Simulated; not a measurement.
# Na3Sb4Au: what a guessed cell relaxes into, part 3 of 3

Aim: relax a trial structure of Na3Sb4Au and see where it ends.

DFT PBE, scalar-relativistic, plane waves, PAW.

### 4 Relaxation on the finer mesh

The end of the coarse run is made exact in the group found at a tolerance of 0.06 Å and reduced to its primitive cell.

File input.yaml:

```yaml
crystal:
  lattice:
    - [6.051321357, 0.0, 0.0]
    - [0.0, 6.051321357, 0.0]
    - [0.0, 0.0, 6.051321357]
  atoms:
    - { symbol: Na, position: [0.0, 0.5, 0.5] }
    - { symbol: Na, position: [0.5, 0.0, 0.5] }
    - { symbol: Na, position: [0.5, 0.5, 0.0] }
    - { symbol: Sb, position: [0.5, 0.0, 0.0] }
    - { symbol: Sb, position: [0.5, 0.5, 0.5] }
    - { symbol: Sb, position: [0.0, 0.0, 0.5] }
    - { symbol: Sb, position: [0.0, 0.5, 0.0] }
    - { symbol: Au, position: [0.0, 0.0, 0.0] }
basis:
  ecutwfc: 420
kpoints:
  mp_grid: { grid: [6, 6, 6] }
hamiltonian:
  xc: pbe
scf:
  occupations: { method: gaussian, width: 0.1 }
output:
  forces: true
  stress: true
  eigenvalues: true
relax:
  adjacent_minimum: "off"
  f_tol: 0.01
  max_steps: 80
  cell: { stress_tol: 0.05 }
```

Launch:

```sh
> dft run input.yaml --threads 1 --pin off --max-ram 2048MiB --backend cpu --events-out ev --progress --plain --runs-dir out
```

The program printed:

```text
Warning: RAYON_NUM_THREADS=1 ignored (pool sized by the plan → 1); use --threads N
Engine: dft, aarch64-unknown-linux-gnu
Pseudopotentials: kind: paw
Pseudopotential: Na, paw, valence charge 9, recommended cutoff 420 eV (normal), Na.paw
Pseudopotential: Sb, paw, valence charge 15, recommended cutoff 420 eV (normal), Sb.paw
Pseudopotential: Au, paw, valence charge 19, recommended cutoff 420 eV (normal), Au.paw
Functional definition: PBE
  parameter kappa = 0.804
  parameter beta = 0.06672455060314922
  exchange = pbe_x(kappa = kappa, mu = beta*pi^2/3)
  correlation = pbe_c(beta = beta)
Crystal: 8 atoms, lattice volume = 221.590 Å³
Basis set: ecut = 420 eV, 4385 PW (Γ), exchange–correlation on 90×90×90 points (8 copies of the dense FFT grid, shifted against one another)
Bands: 64, of which v1, the nominal top of the filled ones, is band 53 counted from 1 (52 counted from 0)
Symmetry: 48 space group operations
Space group: Pm-3m (ITA 221), of the structure as read, at distance tolerance 6.1e-5 Å
k-points: 20 of 216
Non-local potential: Na, projectors of the file, l = 0: 3, l = 1: 2, l = 2: 1
Non-local potential: Sb, projectors of the file, l = 0: 2, l = 1: 2, l = 2: 2, l = 3: 2
Non-local potential: Au, projectors of the file, l = 0: 3, l = 1: 2, l = 2: 2, l = 3: 1
PAW form: soft (Blöchl's): semilocal exchange-correlation on the pseudo side does not see the compensation charge
PAW one-centre angular grid: Na, 110 points (default); XC on 64 Gauss nodes
PAW one-centre angular grid: Sb, 590 points (default); XC on 64 Gauss nodes
PAW one-centre angular grid: Au, 590 points (default); XC on 64 Gauss nodes
Initial density: superposition of atomic densities (neutral atoms: chi_scale 0, normalization atom), corrected by the library's trained network
Initial wavefunctions: pseudopotential atomic-orbital guess
Functional: x = pbe(κ = 0.804, μ = 0.2195149727645171), c = pbe(β = 0.06672455060314922)
SCF iter   1: F=—  HF=-43544.834929 eV  |F-HF|=—  |Δ(HF+E_count)|=         —  Δρ=2.05e-3  dr2=1.86e-2  ethr=1.77e-3  ⟨swp⟩=7.1  Hψ=4774  notcnv=0  defer=21
preconditioner: auto → Kerker (q_TF=auto, 2.413 Å⁻¹)  [metal: Δε(μ)=0.067 eV  Ē_g=7.394 eV  σ=0.100 eV  W_gap=0.34  n_scr=56 (ndim 8)  ℏωp=14.5 eV  f_vac=0.000  D(μ)=7.70/eV (n_scr^D=56)]
SCF iter   2: F=—  HF=-43544.834162 eV  |F-HF|=—  |Δ(HF+E_count)|=   7.67e-4  Δρ=1.31e-3  dr2=7.77e-3  ethr=1.75e-5  ⟨swp⟩=2.0  Hψ=1689  notcnv=0  defer=23
SCF iter   3: F=—  HF=-43544.832576 eV  |F-HF|=—  |Δ(HF+E_count)|=   1.59e-3  Δρ=2.99e-4  dr2=4.66e-4  ethr=7.33e-6  ⟨swp⟩=2.0  Hψ=1520  notcnv=0  defer=23
SCF iter   4: F=—  HF=-43544.832564 eV  |F-HF|=—  |Δ(HF+E_count)|=   1.16e-5  Δρ=1.25e-4  dr2=6.52e-5  ethr=4.39e-7  ⟨swp⟩=2.0  Hψ=1519  notcnv=0  defer=23
SCF iter   5: F=—  HF=-43544.832558 eV  |F-HF|=—  |Δ(HF+E_count)|=   6.05e-6  Δρ=5.38e-5  dr2=1.67e-5  ethr=6.15e-8  ⟨swp⟩=2.0  Hψ=1475  notcnv=0  defer=23
SCF iter   6: F=—  HF=-43544.832557 eV  |F-HF|=—  |Δ(HF+E_count)|=   1.24e-6  Δρ=2.32e-5  dr2=1.88e-6  ethr=1.58e-8  ⟨swp⟩=2.0  Hψ=1466  notcnv=0  defer=23
SCF iter   7: F=—  HF=-43544.832557 eV  |F-HF|=—  |Δ(HF+E_count)|=   4.35e-7  Δρ=1.00e-5  dr2=3.77e-7  ethr=1.78e-9  ⟨swp⟩=3.0  Hψ=2313  notcnv=0  defer=23
SCF iter   8: F=-43544.832557 eV  HF=-43544.832557 eV  |F-HF|=5.68e-9  |Δ(HF+E_count)|=   4.29e-8  Δρ=2.15e-6  dr2=1.69e-8  ethr=9.43e-11  ⟨swp⟩=12.4  Hψ=5435  notcnv=0
SCF 1 converged in 8 iterations: F = -43544.832557 eV  dr2 = 1.69e-8
relax step   1: F+E_penalty+E_count = -43544.83255658 eV  Δ(F+E_penalty+E_count) = +0.000e0 eV  max|allowed force component| = 5.353e-29 eV/Å  Δτ_max = 0.0000 Å  P = +0.156 GPa  Ω = 221.590 Å³  (8 SCF iters, dr2 threshold 1.00e-7 eV, accepted)
Crystal: 8 atoms, lattice volume = 222.723 Å³
Initial density: handed on by an earlier stage of this run
Initial wavefunctions: those handed on with the density
iter 1 solved again at ethr=1.85e-6 eV; its pass at ethr=3.10e-3 eV (dr2=1.96e-3 eV) is discarded
SCF iter   1: F=—  HF=-43544.833343 eV  |F-HF|=—  |Δ(HF+E_count)|=         —  Δρ=5.19e-4  dr2=2.32e-3  ethr=1.85e-6  ⟨swp⟩=2.0  Hψ=5270  notcnv=0
preconditioner: auto → Kerker (q_TF=auto, 2.411 Å⁻¹)  [metal: Δε(μ)=0.033 eV  Ē_g=7.377 eV  σ=0.100 eV  W_gap=0.18  n_scr=56 (ndim 8)  ℏωp=14.5 eV  f_vac=0.000  D(μ)=7.77/eV (n_scr^D=56)]
SCF iter   2: F=—  HF=-43544.833021 eV  |F-HF|=—  |Δ(HF+E_count)|=   3.22e-4  Δρ=1.94e-4  dr2=4.06e-4  ethr=1.85e-6  ⟨swp⟩=2.0  Hψ=1401  notcnv=0
SCF iter   3: F=—  HF=-43544.832937 eV  |F-HF|=—  |Δ(HF+E_count)|=   8.38e-5  Δρ=9.21e-5  dr2=8.76e-5  ethr=3.83e-7  ⟨swp⟩=1.4  Hψ=1289  notcnv=0
SCF iter   4: F=—  HF=-43544.832964 eV  |F-HF|=—  |Δ(HF+E_count)|=   2.68e-5  Δρ=3.61e-5  dr2=6.83e-6  ethr=8.27e-8  ⟨swp⟩=2.0  Hψ=1523  notcnv=0
SCF iter   5: F=—  HF=-43544.832900 eV  |F-HF|=—  |Δ(HF+E_count)|=   6.38e-5  Δρ=1.73e-5  dr2=9.73e-7  ethr=6.44e-9  ⟨swp⟩=2.0  Hψ=1613  notcnv=0
SCF iter   6: F=—  HF=-43544.832900 eV  |F-HF|=—  |Δ(HF+E_count)|=   1.35e-7  Δρ=4.34e-6  dr2=6.20e-8  ethr=9.18e-10  ⟨swp⟩=2.0  Hψ=2311  notcnv=0
SCF iter   7: F=-43544.832900 eV  HF=-43544.832900 eV  |F-HF|=6.32e-9  |Δ(HF+E_count)|=   7.52e-9  Δρ=1.62e-6  dr2=1.17e-8  ethr=5.73e-11  ⟨swp⟩=5.8  Hψ=4470  notcnv=0
SCF 2 converged in 7 iterations: F = -43544.832900 eV  dr2 = 1.17e-8
relax step   2: F+E_penalty+E_count = -43544.83289995 eV  Δ(F+E_penalty+E_count) = -3.434e-4 eV  max|allowed force component| = 1.097e-29 eV/Å  Δτ_max = 0.0000 Å  P = -0.015 GPa  Ω = 222.723 Å³  energy of the carried Pulay correction = -1.503e-4 eV  (7 SCF iters, dr2 threshold 6.07e-8 eV, accepted)
Initial wavefunctions: pseudopotential atomic-orbital guess (no wavefunctions were taken with the density)
iter 1 solved again at ethr=1.42e-7 eV; its pass at ethr=3.10e-3 eV (dr2=1.51e-4 eV) is discarded
SCF iter   1: F=—  HF=-43544.833051 eV  |F-HF|=—  |Δ(HF+E_count)|=         —  Δρ=1.01e-5  dr2=1.86e-7  ethr=1.42e-7  ⟨swp⟩=3.7  Hψ=8013  notcnv=0
preconditioner: auto → Kerker (q_TF=auto, 2.411 Å⁻¹)  [metal: Δε(μ)=0.029 eV  Ē_g=7.367 eV  σ=0.100 eV  W_gap=0.16  n_scr=56 (ndim 8)  ℏωp=14.5 eV  f_vac=0.000  D(μ)=7.74/eV (n_scr^D=56)]
SCF iter   2: F=—  HF=-43544.833041 eV  |F-HF|=—  |Δ(HF+E_count)|=   1.04e-5  Δρ=4.89e-6  dr2=3.90e-8  ethr=1.76e-10  ⟨swp⟩=3.0  Hψ=2497  notcnv=0
SCF iter   3: F=—  HF=-43544.833041 eV  |F-HF|=—  |Δ(HF+E_count)|=   1.89e-7  Δρ=3.24e-6  dr2=1.36e-8  ethr=3.68e-11  ⟨swp⟩=1.0  Hψ=1280  notcnv=0
SCF iter   4: F=—  HF=-43544.833041 eV  |F-HF|=—  |Δ(HF+E_count)|=   1.61e-7  Δρ=3.87e-7  dr2=8.15e-10  ethr=1.28e-11  ⟨swp⟩=2.0  Hψ=1582  notcnv=0
SCF iter   5: F=—  HF=-43544.833041 eV  |F-HF|=—  |Δ(HF+E_count)|=    0.00e0  Δρ=2.01e-7  dr2=1.75e-10  ethr=1.00e-12  ⟨swp⟩=1.0  Hψ=1280  notcnv=0
SCF iter   6: F=-43544.833041 eV  HF=-43544.833041 eV  |F-HF|=0.00e0  |Δ(HF+E_count)|=  4.37e-11  Δρ=6.08e-8  dr2=1.03e-11  ethr=1.00e-12  ⟨swp⟩=6.2  Hψ=4423  notcnv=0
SCF 3 converged in 6 iterations: F = -43544.833041 eV  dr2 = 1.03e-11
relax step   3: F+E_penalty+E_count = -43544.83304112 eV  Δ(F+E_penalty+E_count) = -1.412e-4 eV  max|allowed force component| = 2.575e-29 eV/Å  Δτ_max = 0.0000 Å  P = -0.016 GPa  Ω = 222.723 Å³  stress off target by 1.57e-2 GPa  SCF on the basis re-selected at this cell (its energy is not comparable with the rows above)  (6 SCF iters)
basis re-selected at this cell: Δ(F+E_penalty+E_count) = -1.412e-4 eV, ΔP = -0.000 GPa vs the last step (what re-selecting the basis moved, of the pressure what is left beyond the Pulay correction that the steps carried, after the strain that the cell walked since its last selection, with what the two solves' SCF thresholds leave and, on support functions, any second-order correction that the steps lacked; it is no measure of the basis error at this ecutwfc). This SCF's stress stands 1.57e-2 GPa from its target on what of the cell is left free (relax.cell.stress_tol is 5.00e-2 GPa) and its largest allowed force component is 2.58e-29 eV/Å (relax.f_tol is 1.00e-2 eV/Å): within both
SCF converged after 6 iterations
Free energy (F): -43544.833041 eV
Harris-Foulkes:  -43544.833041 eV  (|F-HF|=0.00e0)
Internal energy: -43544.794346 eV  (E = F + TS)
E sigma→0 (E₀):  -43544.813693 eV
Entropy (-TS):   -0.038696 eV (-4.837 meV/atom)
Fermi energy:    7.163889 eV
--- Per-component energies (eV) ---
  E_band       = -1798.801829
  E_kinetic    = 1789.949760
  E_local      = -13289.096219  (includes V_loc(G=0)·N_el)
  E_nonlocal   = 1866.605067
  E_hartree    = 5546.901662
  E_xc         = -895.005549
  E_vxc        = -805.315624  (∫ρ·V_xc dr)
  E_paw        = -28795.060509  (= ΣΔE_a)
  E_vpaw       = -2454.749563  (= ΣTr[D̂ρ^β])
  E_aug_tail   = 0.001301  (compensation charges beyond the density's cutoff)
  E_ewald      = -9769.089860
  E_smearing   = -0.038696  (= −TS)
  E_closure    = 0.000000  (closes the sum)
  Σ components = -43544.833041   (vs F -43544.833041, Δ=0.00e0)
--- Forces (eV/Å), atoms counted from 1 ---
  atom   1  Na     0.00000000    -0.00000000     0.00000000
  atom   2  Na     0.00000000     0.00000000     0.00000000
  atom   3  Na    -0.00000000     0.00000000    -0.00000000
  atom   4  Sb    -0.00000000     0.00000000     0.00000000
  atom   5  Sb     0.00000000     0.00000000    -0.00000000
  atom   6  Sb    -0.00000000    -0.00000000     0.00000000
  atom   7  Sb     0.00000000     0.00000000     0.00000000
  atom   8  Au     0.00000000    -0.00000000     0.00000000
  max |Σ_I F_I| component: 4.08e-30 eV/Å
--- Stress (GPa, compression-positive) ---
       -0.015744       0.000000       0.000000
        0.000000      -0.015744       0.000000
        0.000000       0.000000      -0.015744
  P = ⅓ Tr σ = -0.0157 GPa (-0.157 kbar)
--- Band table (eV; the first three rows and the last of 20) ---
  k-point 0: bands = ["-98.0196", "-49.4476", "-49.4476", "-49.4476", "-44.3434", "-44.3431", "-44.3431", "-21.5268", "-21.5236", "-21.5236", "-21.5047", "-21.5047", "-21.5047", "-21.4981", "-21.4981", "-21.4981", "-21.4755", "-21.4755", "-21.4724", "-21.4565", "-21.4565", "-21.4565", "-21.3804", "-21.3804", "-21.3628", "-21.3628", "-21.3628", "-16.2838", "-16.2838", "-16.2838", "-16.2802", "-16.2802", "-16.2802", "-16.2752", "-16.2752", "-16.2752", "-2.6464", "-1.2222", "-1.2222", "-1.0236", "3.5371", "3.5371", "3.5371", "3.9334", "3.9334", "4.2718", "4.2718", "4.2718", "6.5048", "6.5048", "6.5048", "6.5506", "6.7489", "6.7489", "6.7489", "8.4345", "8.4345", "8.4345", "10.7601", "10.7601", "11.3452", "11.3452", "11.3452", "11.8167"]
  k-point 1: bands = ["-98.0196", "-49.4476", "-49.4476", "-49.4476", "-44.3434", "-44.3431", "-44.3431", "-21.5266", "-21.5236", "-21.5236", "-21.5047", "-21.5043", "-21.5043", "-21.4985", "-21.4985", "-21.4981", "-21.4757", "-21.4754", "-21.4727", "-21.4565", "-21.4565", "-21.4565", "-21.3806", "-21.3804", "-21.3628", "-21.3628", "-21.3628", "-16.2835", "-16.2835", "-16.2830", "-16.2803", "-16.2803", "-16.2799", "-16.2754", "-16.2754", "-16.2753", "-2.5630", "-1.2904", "-1.2123", "-1.0301", "3.4361", "3.4899", "3.4899", "3.5376", "3.9355", "4.4008", "4.4008", "4.7413", "5.7563", "6.3494", "6.3494", "6.5891", "6.7750", "6.7750", "7.4552", "8.2769", "8.2769", "8.3052", "11.0542", "11.1788", "11.4244", "11.7854", "11.7854", "12.3632"]
  k-point 2: bands = ["-98.0196", "-49.4476", "-49.4476", "-49.4476", "-44.3433", "-44.3432", "-44.3431", "-21.5261", "-21.5237", "-21.5235", "-21.5047", "-21.5030", "-21.5030", "-21.4997", "-21.4997", "-21.4981", "-21.4760", "-21.4750", "-21.4734", "-21.4565", "-21.4565", "-21.4565", "-21.3811", "-21.3804", "-21.3629", "-21.3629", "-21.3628", "-16.2828", "-16.2828", "-16.2812", "-16.2805", "-16.2805", "-16.2792", "-16.2759", "-16.2758", "-16.2758", "-2.3324", "-1.5530", "-1.1923", "-0.9743", "2.9049", "3.4160", "3.4160", "3.5387", "3.9400", "4.7125", "4.7125", "5.2309", "5.5097", "5.8900", "5.8900", "6.3147", "6.9610", "7.0048", "7.0048", "7.9150", "7.9150", "9.5072", "11.6408", "11.8760", "12.1967", "12.8916", "12.8916", "13.0947"]
  k-point 19: bands = ["-98.0196", "-49.4476", "-49.4476", "-49.4476", "-44.3432", "-44.3432", "-44.3432", "-21.5240", "-21.5240", "-21.5240", "-21.5018", "-21.5018", "-21.5018", "-21.5011", "-21.5011", "-21.5011", "-21.4756", "-21.4756", "-21.4756", "-21.4576", "-21.4560", "-21.4560", "-21.3817", "-21.3817", "-21.3629", "-21.3629", "-21.3629", "-16.2864", "-16.2844", "-16.2844", "-16.2844", "-16.2741", "-16.2741", "-16.2741", "-16.2711", "-16.2711", "-1.3596", "-1.3596", "-1.3596", "-1.2323", "2.0715", "2.7997", "2.7997", "3.0582", "3.0582", "3.0582", "4.6006", "4.6006", "4.6006", "7.7989", "7.7989", "7.7989", "8.0016", "8.0016", "8.0016", "9.4868", "9.4868", "11.2267", "11.2267", "11.2267", "11.5932", "12.2966", "12.8036", "12.8036"]
--- Relaxed structure (2 steps of the walk, 2 accepted, 1 SCFs on fresh bases) ---
  F+E_penalty+E_count = -43544.83304112 eV   max|allowed force component| = 2.575e-29 eV/Å   (the final SCF, on the basis selected at the relaxed cell)
  cell:  # Å, volume = 222.7227 Å³
    - [6.061612370817435, 3.851859888774472e-34, 0.0]
    - [3.851859888774472e-34, 6.061612370817435, 1.2839532962581572e-34]
    - [1.2839532962581572e-34, 1.2839532962581572e-34, 6.061612370817435]
  atoms:
    - { symbol: Na, position: [-1.5075996623746039e-46, 0.5, 0.5] }
    - { symbol: Na, position: [0.5, 1.5317614553538373e-46, 0.5] }
    - { symbol: Na, position: [0.5, 0.5, -5.7893420002952e-47] }
    - { symbol: Sb, position: [0.5, 1.808927155790398e-47, -5.789225119832026e-47] }
    - { symbol: Sb, position: [0.5, 0.5, 0.5] }
    - { symbol: Sb, position: [-7.441578324956443e-46, 2.6895764001186756e-46, 0.5] }
    - { symbol: Sb, position: [-7.296861479728501e-46, 0.5, -5.7893420002952e-47] }
    - { symbol: Au, position: [-3.0514040735781296e-46, 1.43524539429169e-46, 1.9297417066106756e-47] }
```

It took 61 s on 1 thread of Arm Neoverse V1, shared host; peak memory 0.57 GiB.

Step by step:

```
step  E - E(step 1) (eV/cell)  largest force component (eV/Å)  pressure (GPa)  volume (Å³)
   1                   0.0000                          0.0000            0.16       221.59
   2                  -0.0003                          0.0000           -0.02       222.72
   3                  -0.0005                          0.0000           -0.02       222.72
```

Step 1 is the start. Step 3 repeats the geometry before it on a plane-wave basis chosen anew for that cell, so its energy need not be comparable with the rows above.

|  | before | after | change |
| --- | --- | --- | --- |
| a (Å) | 6.051 | 6.062 | +0.2 % |
| b (Å) | 6.051 | 6.062 | +0.2 % |
| c (Å) | 6.051 | 6.062 | +0.2 % |
| volume (Å³/atom) | 27.70 | 27.84 | +0.5 % |
| shortest distance (Å) | 3.026 | 3.031 | +0.2 % |
| space group (0.01 Å) | Pm-3m | Pm-3m | same |

The run keeps the 48 symmetry operations of the start, so it could not have lowered the symmetry.

### 5 Variant: mp_grid.shift [0.5, 0.5, 0.5]

Edit input.yaml of step 4 so:

```diff
@@ -2,5 +2,5 @@
   lattice:
-    - [6.051321357, 0.0, 0.0]
-    - [0.0, 6.051321357, 0.0]
-    - [0.0, 0.0, 6.051321357]
+    - [6.0616123708, 0.0, 0.0]
+    - [0.0, 6.0616123708, 0.0]
+    - [0.0, 0.0, 6.0616123708]
   atoms:
@@ -17,3 +17,3 @@
 kpoints:
-  mp_grid: { grid: [6, 6, 6] }
+  mp_grid: { grid: [6, 6, 6], shift: [0.5, 0.5, 0.5] }
 hamiltonian:
@@ -24,8 +24,3 @@
   forces: true
+  eigenvalues: true
   stress: true
-  eigenvalues: true
-relax:
-  adjacent_minimum: "off"
-  f_tol: 0.01
-  max_steps: 80
-  cell: { stress_tol: 0.05 }
```

Launch:

```sh
> dft run input.yaml --threads 1 --pin off --max-ram 2048MiB --backend cpu --events-out ev --progress --plain --runs-dir out
```

The program printed, shortened:

```text
Warning: RAYON_NUM_THREADS=1 ignored (pool sized by the plan → 1); use --threads N
[...]
[... 5 set-up lines as earlier in the session ...]
[...]
Crystal: 8 atoms, lattice volume = 222.723 Å³
[...]
  atom   5  Sb     0.00000000    -0.00000000     0.00000000
  atom   6  Sb     0.00000000     0.00000000    -0.00000000
  atom   7  Sb     0.00000000    -0.00000000    -0.00000000
  atom   8  Au    -0.00000000     0.00000000     0.00000000
[...]
--- Stress (GPa, compression-positive) ---
       -0.010537       0.000000       0.000000
        0.000000      -0.010537       0.000000
        0.000000       0.000000      -0.010537
  P = ⅓ Tr σ = -0.0105 GPa (-0.105 kbar)
--- Band table (eV; the first three rows and the last of 10) ---
[...]
```

Run time: 8.8 s. Hardware: 1 thread of Arm Neoverse V1, shared host; peak memory 0.5 GiB.

| run | ending | energy change | pressure (GPa) | gap (eV) | force (eV/Å) | cycles | time |
| --- | --- | --- | --- | --- | --- | --- | --- |
| step 4 | converged | 0 | 0.0 | 0.00 | 0.00 | - | 61 s |
| variant | converged | 0.0 meV/atom | 0.0 | 0.00 | 0.00 | 7 | 8.8 s |

Changing the k-point mesh leaves the energy as it was (0.0 meV/atom).

### 6 What came out

The summary covers parts 1 to 3. Changes of volume or cell count from the first structure of part 1.

| quantity | value |
| --- | --- |
| symmetry at the end (tolerance 0.05 Å) | space group Pm-3m (No. 221) |
| conventional cell | a = 6.062 Å, b = 6.062 Å, c = 6.062 Å, α = 90.00°, β = 90.00°, γ = 90.00° |
| volume | 27.84 Å³/atom |
| energy over the elements | +0.21 eV/atom |
| gap on the mesh | none (metal) |

In words: The space group Pm-3m (No. 221) is kept, and the volume per atom grows by 36.2 % from the first guess. With a positive formation energy it can't be a ground state. No finished test with a distortion of lower symmetry is shown, so the end may be a saddle point. Spin-orbit coupling is left out for Au, Sb.
